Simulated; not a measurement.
# CoSi (quartet): B2PLYP, RPA-PBE over vertical spin and charge gaps, def2-TZVPP

Aim: run CoSi (quartet) with these functionals over vertical spin and charge gaps, and hold them against the top wave-function level at the same points.

Computed with an electronic-structure code, Gaussian basis. Level: def2-TZVPP, all electrons in the functionals, frozen cores in the correlation of double hybrids and RPA.

To be run: B2PLYP, RPA-PBE, at charge 0, quartet; charge 0, doublet; charge 0, sextet; charge 1, triplet; charge 1, quintet.

2 further runs of the same task are left out: 2 set aside as unsound or not needed.

## 1. What is computed

The geometry is a PBE0/def2-TZVP stationary point (not a proven minimum).

2 atoms, charge 0, spin multiplicity 4.

Atoms are counted from 1 here; the program's logs count them from 0.

Bond lengths: Co1–Si2 2.231 Å.

No dispersion term is added.

The geometry shown and the zero of energy belong to the point charge 0, quartet. The yardstick, UCCSD(T), and other wave-function levels (R restricted, U unrestricted, valence and pair active spaces) come from earlier runs.

## 2. B2PLYP, charge 0, quartet

File in.yaml:

```yaml
crystal:
  periodic: [false, false, false]
  atoms:
    - {symbol: Co, position_ang: [0.000000, 0.000000, 0.000000]}
    - {symbol: Si, position_ang: [0.000000, 0.000000, 2.230600]}
basis:
  gaussian: {orbitals: def2-TZVPP}
magnetization: {spin_polarized: true, initial_magnetization: 3}
hamiltonian: {xc: {name: B2PLYP}}
correlation: {electrons: outside_noble_gas}
```

Command:

```console
$ dft run in.yaml --threads 2 --pin off --events-out ev --progress --plain --max-ram 24576MiB --backend cuda --devices 0, --max-vram 18GiB
```

Log:

```text
Functional definition: B2PLYP
  name "B2PLYP"
  cite "Grimme, J. Chem. Phys. 124, 034108 (2006) doi:10.1063/1.2148954"
  cite "Becke, Phys. Rev. A 38, 3098 (1988) doi:10.1103/PhysRevA.38.3098"
  cite "Lee, Yang & Parr, Phys. Rev. B 37, 785 (1988) doi:10.1103/PhysRevB.37.785"
  parameter a = 0.53
  parameter c = 0.27
  exchange = (1 - a)*b88_x + a*exact_x
  correlation = (1 - c)*lyp_c + c*(mp2_os + mp2_ss)
702 factors; integrals over basis functions are off by at most 1.1e-3 eV
mean field evaluation 1: about -45467.9228 eV, gradient 8.4e1 eV
mean field evaluation 2: about -45467.9975 eV, gradient 8.4e1 eV
mean field evaluation 4: about -45470.6007 eV, gradient 6.5e1 eV
mean field evaluation 8: about -45480.4967 eV, gradient 4.5e1 eV
mean field evaluation 16: about -45487.1145 eV, gradient 5.8e-6 eV
mean field evaluation 32: about -45487.1273 eV, gradient 2.9e-6 eV
mean field evaluation 64: about -45487.1271 eV, gradient 9.8e-2 eV
mean field evaluation 96: about -45487.1271 eV, gradient 2.2e-1 eV
mean field evaluation 128: about -45426.5368 eV, gradient 9.1e1 eV
mean field -45487.12729983 eV, -1671.6210959865 hartree, gradient 2.8e-6 eV, S^2 4.079004; 10 other end points of the search recorded, 0 dependent functions left out
14 core orbitals not correlated: weight in the atoms' cores, before any rotation towards them, 1.000 or more for the frozen orbitals, at most 0.000 for the correlated occupied ones
reference -45487.12740892 eV, -1671.6210999957 hartree; 8, 5 occupied and 84, 87 virtual orbitals, 702 factors
second order -14.74974751 eV of doubles, -0.00000000 eV of singles
Total energy: -45491.10984075 eV, -1671.7674516659 hartree
```

Run time: 9.5 s. Hardware: 1 × H100 (card shared with other runs) with 2 threads of AMD EPYC 7R13, shared host; peak host memory 0.75 GiB.

From the report: ⟨S²⟩ of the determinant 4.079 (pure quartet: 3.75).

## 3. B2PLYP, charge 0, doublet

Changes to in.yaml since step 2:

```diff
@@ -7,3 +7,3 @@
   gaussian: {orbitals: def2-TZVPP}
-magnetization: {spin_polarized: true, initial_magnetization: 3}
+magnetization: {spin_polarized: true, initial_magnetization: 1}
 hamiltonian: {xc: {name: B2PLYP}}
```

Same command.

Log (excerpt; [...] marks lines left out):

```text
Functional definition: B2PLYP
  name "B2PLYP"
  cite "Grimme, J. Chem. Phys. 124, 034108 (2006) doi:10.1063/1.2148954"
  cite "Becke, Phys. Rev. A 38, 3098 (1988) doi:10.1103/PhysRevA.38.3098"
  cite "Lee, Yang & Parr, Phys. Rev. B 37, 785 (1988) doi:10.1103/PhysRevB.37.785"
[...]
702 factors; integrals over basis functions are off by at most 1.1e-3 eV
[...]
mean field -45487.54309849 eV, -1671.6363763054 hartree, gradient 2.0e-6 eV, S^2 2.630126; 14 other end points of the search recorded, 0 dependent functions left out
14 core orbitals not correlated: weight in the atoms' cores, before any rotation towards them, 1.000 or more for the frozen orbitals, at most 0.000 for the correlated occupied ones
reference -45487.54320883 eV, -1671.6363803604 hartree; 7, 6 occupied and 85, 86 virtual orbitals, 702 factors
second order -12.87870319 eV of doubles, -0.00000000 eV of singles
Total energy: -45491.02045869 eV, -1671.7641669358 hartree
```

It took 29 s on 1 × H100 (card shared with other runs) with 2 threads of AMD EPYC 7R13, shared host; peak host memory 0.75 GiB.

From the report: ⟨S²⟩ of the determinant 2.630 (pure doublet: 0.75). The determinant is far from a pure spin state, so its energy mixes those of several spin states (harmless only where they are near-degenerate, as at dissociation).

From charge 0, quartet: +0.089 eV.

## 4. B2PLYP, charge 0, sextet

Changes to in.yaml since step 3:

```diff
@@ -7,3 +7,3 @@
   gaussian: {orbitals: def2-TZVPP}
-magnetization: {spin_polarized: true, initial_magnetization: 1}
+magnetization: {spin_polarized: true, initial_magnetization: 5}
 hamiltonian: {xc: {name: B2PLYP}}
```

Same command.

Log (excerpt; [...] marks lines left out):

```text
Functional definition: B2PLYP
  name "B2PLYP"
  cite "Grimme, J. Chem. Phys. 124, 034108 (2006) doi:10.1063/1.2148954"
  cite "Becke, Phys. Rev. A 38, 3098 (1988) doi:10.1103/PhysRevA.38.3098"
  cite "Lee, Yang & Parr, Phys. Rev. B 37, 785 (1988) doi:10.1103/PhysRevB.37.785"
[...]
702 factors; integrals over basis functions are off by at most 1.1e-3 eV
[...]
mean field -45486.91426514 eV, -1671.6132671061 hartree, gradient 2.5e-6 eV, S^2 8.927908; 11 other end points of the search recorded, 0 dependent functions left out
14 core orbitals not correlated: weight in the atoms' cores, before any rotation towards them, 1.000 or more for the frozen orbitals, at most 0.000 for the correlated occupied ones
reference -45486.91437401 eV, -1671.6132711071 hartree; 9, 4 occupied and 83, 88 virtual orbitals, 702 factors
second order -11.50322903 eV of doubles, -0.00000000 eV of singles
Total energy: -45490.02024585 eV, -1671.7274097919 hartree
```

Run time: 29 s. Hardware: 1 × H100 (card shared with other runs) with 2 threads of AMD EPYC 7R13, shared host; peak host memory 0.75 GiB.

From the report: ⟨S²⟩ of the determinant 8.928 (pure sextet: 8.75).

From charge 0, quartet: +1.090 eV.

## 5. B2PLYP, charge 1, triplet

Changes to in.yaml since step 4:

```diff
@@ -7,3 +7,4 @@
   gaussian: {orbitals: def2-TZVPP}
-magnetization: {spin_polarized: true, initial_magnetization: 5}
+total_charge: 1
+magnetization: {spin_polarized: true, initial_magnetization: 2}
 hamiltonian: {xc: {name: B2PLYP}}
```

Same command.

Log (excerpt; [...] marks lines left out):

```text
Functional definition: B2PLYP
  name "B2PLYP"
  cite "Grimme, J. Chem. Phys. 124, 034108 (2006) doi:10.1063/1.2148954"
  cite "Becke, Phys. Rev. A 38, 3098 (1988) doi:10.1103/PhysRevA.38.3098"
  cite "Lee, Yang & Parr, Phys. Rev. B 37, 785 (1988) doi:10.1103/PhysRevB.37.785"
[...]
702 factors; integrals over basis functions are off by at most 1.1e-3 eV
[...]
mean field -45480.62915448 eV, -1671.3822935493 hartree, gradient 2.6e-6 eV, S^2 2.522976; 25 other end points of the search recorded, 0 dependent functions left out
14 core orbitals not correlated: weight in the atoms' cores, before any rotation towards them, 1.000 or more for the frozen orbitals, at most 0.000 for the correlated occupied ones
reference -45480.62927762 eV, -1671.3822980747 hartree; 7, 5 occupied and 85, 87 virtual orbitals, 702 factors
second order -13.91085739 eV of doubles, -0.00000000 eV of singles
Total energy: -45484.38520911 eV, -1671.5203260112 hartree
```

Run time: 18 s. Hardware: 1 × H100 (card shared with other runs) with 2 threads of AMD EPYC 7R13, shared host; peak host memory 0.76 GiB.

From the report: ⟨S²⟩ of the determinant 2.523 (pure triplet: 2.00). The determinant is far from a pure spin state, so its energy mixes those of several spin states (harmless only where they are near-degenerate, as at dissociation).

From charge 0, quartet: +6.725 eV.

## 6. B2PLYP, charge 1, quintet

Changes to in.yaml since step 5:

```diff
@@ -8,3 +8,3 @@
 total_charge: 1
-magnetization: {spin_polarized: true, initial_magnetization: 2}
+magnetization: {spin_polarized: true, initial_magnetization: 4}
 hamiltonian: {xc: {name: B2PLYP}}
```

Launched as before.

Log (excerpt; [...] marks lines left out):

```text
Functional definition: B2PLYP
  name "B2PLYP"
  cite "Grimme, J. Chem. Phys. 124, 034108 (2006) doi:10.1063/1.2148954"
  cite "Becke, Phys. Rev. A 38, 3098 (1988) doi:10.1103/PhysRevA.38.3098"
  cite "Lee, Yang & Parr, Phys. Rev. B 37, 785 (1988) doi:10.1103/PhysRevB.37.785"
[...]
702 factors; integrals over basis functions are off by at most 1.1e-3 eV
[...]
mean field -45480.17067937 eV, -1671.3654449001 hartree, gradient 1.1e-8 eV, S^2 6.020215; 13 other end points of the search recorded, 0 dependent functions left out
14 core orbitals not correlated: weight in the atoms' cores, before any rotation towards them, 1.000 or more for the frozen orbitals, at most 0.000 for the correlated occupied ones
reference -45480.17080378 eV, -1671.3654494719 hartree; 8, 4 occupied and 84, 88 virtual orbitals, 702 factors
second order -12.80901815 eV of doubles, -0.00000000 eV of singles
Total energy: -45483.62923868 eV, -1671.4925446103 hartree
```

Run time: 18 s. Hardware: 1 × H100 (card shared with other runs) with 2 threads of AMD EPYC 7R13, shared host; peak host memory 0.75 GiB.

From the report: ⟨S²⟩ of the determinant 6.020 (pure quintet: 6.00).

From charge 0, quartet: +7.481 eV.

## 7. RPA-PBE, charge 0, quartet

File in.yaml:

```yaml
crystal:
  periodic: [false, false, false]
  atoms:
    - {symbol: Co, position_ang: [0.000000, 0.000000, 0.000000]}
    - {symbol: Si, position_ang: [0.000000, 0.000000, 2.230600]}
basis:
  gaussian: {orbitals: def2-TZVPP}
magnetization: {spin_polarized: true, initial_magnetization: 3}
hamiltonian: {xc: {name: PBE}}
correlation: {method: rpa, electrons: outside_noble_gas}
```

The command is unchanged.

Log (excerpt; [...] marks lines left out):

```text
Functional definition: PBE
  name "PBE"
  cite "Perdew, Burke & Ernzerhof, Phys. Rev. Lett. 77, 3865 (1996) doi:10.1103/PhysRevLett.77.3865"
  parent pbe
[...]
702 factors; integrals over basis functions are off by at most 1.1e-3 eV
[...]
mean field -45492.28104223 eV, -1671.8104925263 hartree, gradient 3.6e-6 eV, S^2 3.847378; 19 other end points of the search recorded, 0 dependent functions left out
14 core orbitals not correlated: weight in the atoms' cores, before any rotation towards them, 1.000 or more for the frozen orbitals, at most 0.000 for the correlated occupied ones
reference -45444.93033779 eV, -1670.0703862338 hartree; 8, 5 occupied and 84, 87 virtual orbitals, 702 factors
Total energy: -45464.98452180 eV, -1670.8073639028 hartree
```

Run time: 22 s. Hardware: 1 × H100 (card shared with other runs) with 2 threads of AMD EPYC 7R13, shared host; peak host memory 0.83 GiB.

From the report: ⟨S²⟩ of the determinant 3.847 (pure quartet: 3.75).

## 8. RPA-PBE, charge 0, doublet

Changes to in.yaml since step 7:

```diff
@@ -7,3 +7,3 @@
   gaussian: {orbitals: def2-TZVPP}
-magnetization: {spin_polarized: true, initial_magnetization: 3}
+magnetization: {spin_polarized: true, initial_magnetization: 1}
 hamiltonian: {xc: {name: PBE}}
```

The command is unchanged.

Log (excerpt; [...] marks lines left out):

```text
Functional definition: PBE
  name "PBE"
  cite "Perdew, Burke & Ernzerhof, Phys. Rev. Lett. 77, 3865 (1996) doi:10.1103/PhysRevLett.77.3865"
  parent pbe
[...]
702 factors; integrals over basis functions are off by at most 1.1e-3 eV
[...]
mean field -45492.75690088 eV, -1671.8279800091 hartree, gradient 2.8e-6 eV, S^2 1.378804; 21 other end points of the search recorded, 0 dependent functions left out
14 core orbitals not correlated: weight in the atoms' cores, before any rotation towards them, 1.000 or more for the frozen orbitals, at most 0.000 for the correlated occupied ones
reference -45444.40437527 eV, -1670.0510574674 hartree; 7, 6 occupied and 85, 86 virtual orbitals, 702 factors
Total energy: -45465.50316860 eV, -1670.8264238212 hartree
```

It took 16 s on 1 × H100 (card shared with other runs) with 2 threads of AMD EPYC 7R13, shared host; peak host memory 0.84 GiB.

From the report: ⟨S²⟩ of the determinant 1.379 (pure doublet: 0.75). The determinant is far from a pure spin state, so its energy mixes those of several spin states (harmless only where they are near-degenerate, as at dissociation).

From charge 0, quartet: -0.519 eV.

## 9. RPA-PBE, charge 0, sextet

Changes to in.yaml since step 8:

```diff
@@ -7,3 +7,3 @@
   gaussian: {orbitals: def2-TZVPP}
-magnetization: {spin_polarized: true, initial_magnetization: 1}
+magnetization: {spin_polarized: true, initial_magnetization: 5}
 hamiltonian: {xc: {name: PBE}}
```

Launched as before.

Log (excerpt; [...] marks lines left out):

```text
Functional definition: PBE
  name "PBE"
  cite "Perdew, Burke & Ernzerhof, Phys. Rev. Lett. 77, 3865 (1996) doi:10.1103/PhysRevLett.77.3865"
  parent pbe
[...]
702 factors; integrals over basis functions are off by at most 1.1e-3 eV
[...]
mean field -45491.33056751 eV, -1671.7755632248 hartree, gradient 2.2e-6 eV, S^2 8.753233; 18 other end points of the search recorded, 0 dependent functions left out
14 core orbitals not correlated: weight in the atoms' cores, before any rotation towards them, 1.000 or more for the frozen orbitals, at most 0.000 for the correlated occupied ones
reference -45447.02754746 eV, -1670.1474572675 hartree; 9, 4 occupied and 83, 88 virtual orbitals, 702 factors
Total energy: -45464.32436900 eV, -1670.7831037348 hartree
```

Wall time 29 s (1 × H100 (card shared with other runs) with 2 threads of AMD EPYC 7R13, shared host); peak host memory 0.84 GiB.

From the report: ⟨S²⟩ of the determinant 8.753 (pure sextet: 8.75).

From charge 0, quartet: +0.660 eV.

## 10. RPA-PBE, charge 1, triplet

Changes to in.yaml since step 9:

```diff
@@ -7,3 +7,4 @@
   gaussian: {orbitals: def2-TZVPP}
-magnetization: {spin_polarized: true, initial_magnetization: 5}
+total_charge: 1
+magnetization: {spin_polarized: true, initial_magnetization: 2}
 hamiltonian: {xc: {name: PBE}}
```

The command is unchanged.

Log (excerpt; [...] marks lines left out):

```text
Functional definition: PBE
  name "PBE"
  cite "Perdew, Burke & Ernzerhof, Phys. Rev. Lett. 77, 3865 (1996) doi:10.1103/PhysRevLett.77.3865"
  parent pbe
[...]
702 factors; integrals over basis functions are off by at most 1.1e-3 eV
[...]
mean field -45485.53500477 eV, -1671.5625802224 hartree, gradient 6.0e-6 eV, S^2 2.154805; 17 other end points of the search recorded, 0 dependent functions left out
14 core orbitals not correlated: weight in the atoms' cores, before any rotation towards them, 1.000 or more for the frozen orbitals, at most 0.000 for the correlated occupied ones
reference -45438.19413445 eV, -1669.8228353270 hartree; 7, 5 occupied and 85, 87 virtual orbitals, 702 factors
Total energy: -45458.17963496 eV, -1670.5572889238 hartree
```

Run time: 9 s. Hardware: 1 × H100 (card shared with other runs) with 2 threads of AMD EPYC 7R13, shared host; peak host memory 0.83 GiB.

From the report: ⟨S²⟩ of the determinant 2.155 (pure triplet: 2.00).

From charge 0, quartet: +6.805 eV.

## 11. RPA-PBE, charge 1, quintet

Changes to in.yaml since step 10:

```diff
@@ -8,3 +8,3 @@
 total_charge: 1
-magnetization: {spin_polarized: true, initial_magnetization: 2}
+magnetization: {spin_polarized: true, initial_magnetization: 4}
 hamiltonian: {xc: {name: PBE}}
```

The command is unchanged.

Log (excerpt; [...] marks lines left out):

```text
Functional definition: PBE
  name "PBE"
  cite "Perdew, Burke & Ernzerhof, Phys. Rev. Lett. 77, 3865 (1996) doi:10.1103/PhysRevLett.77.3865"
  parent pbe
[...]
702 factors; integrals over basis functions are off by at most 1.1e-3 eV
[...]
mean field -45484.24343459 eV, -1671.5151158938 hartree, gradient 1.2e-7 eV, S^2 6.012072; 17 other end points of the search recorded, 0 dependent functions left out
14 core orbitals not correlated: weight in the atoms' cores, before any rotation towards them, 1.000 or more for the frozen orbitals, at most 0.000 for the correlated occupied ones
reference -45440.62198368 eV, -1669.9120571406 hartree; 8, 4 occupied and 84, 88 virtual orbitals, 702 factors
Total energy: -45457.16987770 eV, -1670.5201810291 hartree
```

It took 22 s on 1 × H100 (card shared with other runs) with 2 threads of AMD EPYC 7R13, shared host; peak host memory 0.83 GiB.

From the report: ⟨S²⟩ of the determinant 6.012 (pure quintet: 6.00).

From charge 0, quartet: +7.815 eV.

## 12. Against the wave-function levels

No level is safe as a reference over these points; UCCSD(T) serves as a yardstick only. It comes from earlier runs at the same points. Energies in eV, counted from charge 0, quartet; blanks weren't run or aren't comparable.

```csv
level,quartet to doublet,quartet to sextet,ionisation to the triplet cation,ionisation to the quintet cation
UCCSD(T),-0.545,0.280,6.481,7.271
B2PLYP,0.089,1.090,6.725,7.481
RPA-PBE,-0.519,0.660,6.805,7.815
```

Largest miss and mean time a point (UCCSD(T) took 54 s a point; shared hosts):

```csv
level,largest miss (eV),where,time a point
B2PLYP,+0.809,quartet to sextet,21 s
RPA-PBE,+0.543,ionisation to the quintet cation,19 s
```

## 13. Results

```
                                  quantity                                         value
              quartet to doublet, UCCSD(T)                                     -0.545 eV
               quartet to sextet, UCCSD(T)                                      0.280 eV
ionisation to the triplet cation, UCCSD(T)                                      6.481 eV
ionisation to the quintet cation, UCCSD(T)                                      7.271 eV
                      largest miss, B2PLYP                 +0.809 eV (quartet to sextet)
                     largest miss, RPA-PBE  +0.543 eV (ionisation to the quintet cation)
```

Of the functionals, RPA-PBE keep the smallest largest miss at the points compared (at most 0.543 eV) and B2PLYP strays most (0.809 eV, at quartet to sextet). B2PLYP, RPA-PBE clearly break the spin symmetry at some points (⟨S²⟩ up to 1.88 above the pure value), so energy there is bought with a mixed spin. Functionals and the yardstick converge differently with the basis, so part of each miss in def2-TZVPP is the basis. The yardstick itself may be off where one determinant is a poor start.
